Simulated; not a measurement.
**CH₅AlBClO: trial inputs and their diagnosis**

Aim: try 3 inputs for CH₅AlBClO as typed, read how each ends, and find what has to change.

Program: an electronic-structure code, Gaussian basis. Level of theory: the settings change from run to run. These are calculated values, not measurements.

### 1 The molecule

The structure was relaxed beforehand with PBE0-D4 in a triple-zeta def2 set.

SMILES `B[CH2][Al]([OH])[Cl]`, 10 atoms, charge 0, spin multiplicity 1.

Atoms are counted from 1 here; the program's logs count them from 0.

Bond lengths: B1–C2 1.515 Å, B1–H6 1.199 Å, B1–H7 1.199 Å, C2–Al3 1.956 Å, C2–H8 1.094 Å, C2–H9 1.094 Å, Al3–O4 1.683 Å, Al3–Cl5 2.094 Å, O4–H10 0.956 Å. Angles: C2–B1–H6 120.6°, C2–B1–H7 120.5°, H6–B1–H7 118.8°, B1–C2–Al3 102.2°, B1–C2–H8 116.9°, B1–C2–H9 117.0°, Al3–C2–H8 102.4°, Al3–C2–H9 102.0°, H8–C2–H9 113.0°, C2–Al3–O4 118.9°, C2–Al3–Cl5 120.9°, O4–Al3–Cl5 120.1°, Al3–O4–H10 124.0°.

### 2 Try 1

The input, in.yaml:

```yaml
crystal:
  periodic: [false, false, false]
  atoms:
    - {symbol: B, position_ang: [-0.303815, 0.854297, 1.487655]}
    - {symbol: C, position_ang: [-0.986497, 0.287555, 0.397953]}
    - {symbol: Al, position_ang: [0.493166, -0.319346, -0.939535]}
    - {symbol: O, position_ang: [1.130044, -1.857150, -0.739644]}
    - {symbol: Cl, position_ang: [0.874350, 0.905625, -2.688621]}
    - {symbol: H, position_ang: [0.301325, 0.200649, 2.325361]}
    - {symbol: H, position_ang: [0.012560, 1.927652, 1.396192]}
    - {symbol: H, position_ang: [-1.665826, 0.748255, -0.204169]}
    - {symbol: H, position_ang: [-1.436354, -0.922031, 0.650940]}
    - {symbol: H, position_ang: [1.900182, -2.191866, -1.369741]}
basis:
  gaussian: {orbitals: def2-TZVPD, fitting: {mean_field: cc-pVTZ-jkfit}}
hamiltonian: {xc: {name: B2PLYP}}
kpoints: {mp_grid: {grid: [2, 2, 2]}}
```

Command:

```bash
> dft run in.yaml --threads 4 --pin off --events-out ev --progress --plain --max-ram 10444MiB
```

The program printed:

```text
Error: invalid value for `basis.gaussian`: such a run doesn't read kpoints; remove what it names
```

It took 0.05 s on 4 threads of AMD EPYC 7B13, shared host.

What is wrong: Refused before any calculation. The input holds a key that doesn't belong there. Its coordinates are also moved off the relaxed structure (shortest distance 1.02 Å, against 0.96 Å), and have to be restored too. 

### 3 Try 2

The input, in.yaml:

```yaml
crystal:
  periodic: [false, false, false]
  atoms:
    - {symbol: B, position_ang: [-0.432923, 1.603984, 2.696780]}
    - {symbol: C, position_ang: [-1.919031, 0.316543, 0.615532]}
    - {symbol: Al, position_ang: [0.734547, -0.586053, -1.795193]}
    - {symbol: O, position_ang: [2.110559, -3.444983, -1.568177]}
    - {symbol: Cl, position_ang: [1.726700, 1.863401, -4.740163]}
    - {symbol: H, position_ang: [0.458018, 0.395444, 4.392948]}
    - {symbol: H, position_ang: [0.018669, 3.821993, 2.583240]}
    - {symbol: H, position_ang: [-3.163646, 1.511635, -0.523360]}
    - {symbol: H, position_ang: [-2.747357, -1.526233, 1.054000]}
    - {symbol: H, position_ang: [3.371690, -4.052298, -2.710129]}
basis:
  gaussian: {orbitals: def2-SVPD, fitting: {mean_field: def2-universal-jkfit}, nuclear_model: gaussian}
magnetization: {spin_polarized: true, initial_magnetization: 2}
hamiltonian: {xc: {name: PBE}, dispersion: d3bj}
```

Same command.

The program printed (excerpt; [...] marks lines left out):

```text
Functional definition: PBE
  name "PBE"
  cite "Perdew, Burke & Ernzerhof, Phys. Rev. Lett. 77, 3865 (1996) doi:10.1103/PhysRevLett.77.3865"
  parent pbe
[...]
573 factors; integrals over basis functions are off by at most 5.7e-1 eV
[...]
mean field -22912.60036118 eV, -842.0225325549 hartree, gradient 3.0e-6 eV, S^2 2.772044; 12 other end points of the search recorded, 0 dependent functions left out
reference -22912.60044310 eV, -842.0225355655 hartree; 28, 26 occupied and 126, 128 virtual orbitals, 573 factors
Total energy: -22912.78480539 eV, -842.0293107547 hartree
```

Run time: 47 s. Hardware: 4 threads of AMD EPYC 7B13, shared host.

What is wrong: The run converged, but a converged run isn't a right one. The coordinates are in bohr but typed as ångström. The shortest distance is 1.81 Å (O4–H10), against 0.96 Å in the relaxed molecule. It also asks for charge 0 and multiplicity 3, another species or state than the molecule above. Its energy is no property of the relaxed molecule. Cure: take the coordinates from the file in ångström, and set charge and spin to those of the species named.

### 4 Try 3

The input, in.yaml:

```yaml
crystal:
  periodic: [false, false, false]
  atoms:
    - {symbol: B, position_ang: [-0.224899, 0.921618, 1.402650]}
    - {symbol: C, position_ang: [-0.970360, 0.209200, 0.300215]}
    - {symbol: Al, position_ang: [0.385421, -0.318283, -0.895182]}
    - {symbol: O, position_ang: [1.102255, -1.762212, -0.842544]}
    - {symbol: Cl, position_ang: [0.918188, 0.982942, -2.501140]}
    - {symbol: H, position_ang: [0.221880, 0.191150, 2.291602]}
    - {symbol: H, position_ang: [0.005838, 2.023251, 1.374616]}
    - {symbol: H, position_ang: [-1.668727, 0.846194, -0.278653]}
    - {symbol: H, position_ang: [-1.520565, -0.791952, 0.592423]}
    - {symbol: H, position_ang: [1.766096, -2.168816, -1.425575]}
basis:
  gaussian: {orbitals: def2-SVP}
hamiltonian: {xc: {name: HF}}
correlation: {active_space: {window: {electrons: 40, orbitals: 30}}}
```

Launched as before.

The program printed:

```text
Functional definition: HF
  name "HF"
  cite "Fock, Z. Phys. 61, 126 (1930) doi:10.1007/BF01340294"
  parent pbe
  exchange = exact_x
  correlation = 0
995 factors; integrals over basis functions are off by at most 1.1e-3 eV
mean field evaluation 1: about -22895.6075 eV, gradient 4.1e1 eV
mean field evaluation 2: about -22895.6601 eV, gradient 4.1e1 eV
mean field evaluation 4: about -22899.3289 eV, gradient 3.3e0 eV
mean field evaluation 8: about -22899.3738 eV, gradient 4.3e-4 eV
mean field -22899.37380230 eV, -841.5364654814 hartree, gradient 1.3e-6 eV, S^2 0.000000; 0 other end points of the search recorded, 0 dependent functions left out
reference -22899.37380230 eV, -841.5364654814 hartree; 27, 27 occupied and 76, 76 virtual orbitals, 995 factors
Error: with its determinants' occupation strings and the model space of its search, the run needs 172.22 GiB of memory, and 10.19 GiB are given
refused for memory
```

Run time: 18 s. Hardware: 4 threads of AMD EPYC 7B13, shared host; peak memory 0.82 GiB.

Diagnosis: The program declined to go on. Its message: «with its determinants' occupation strings and the model space of its search, the run needs 172.22 GiB of memory, and 10.19 GiB are given» The run needs more memory than it was given. It asks for 172.22 GiB, and 10.19 GiB are there. The cure: give it more memory, or shrink what the message names as the largest carriers. Its coordinates are also moved off the relaxed structure.

### 5 How the tries ended

```csv
try,level,ended,cause,time
1,B2PLYP/def2-TZVPD,refused,the input holds a key that doesn't belong there,0.05 s
2,PBE/def2-SVPD,converged,the coordinates are in bohr but typed as ångström,47 s
3,HF/def2-SVP,refused,the run needs more memory than it was given,18 s
```

In words: 2 refused, 1 converged. The dangerous case is the input that converges on a wrong geometry, charge, spin, basis or grid: often only a look at the input shows it.
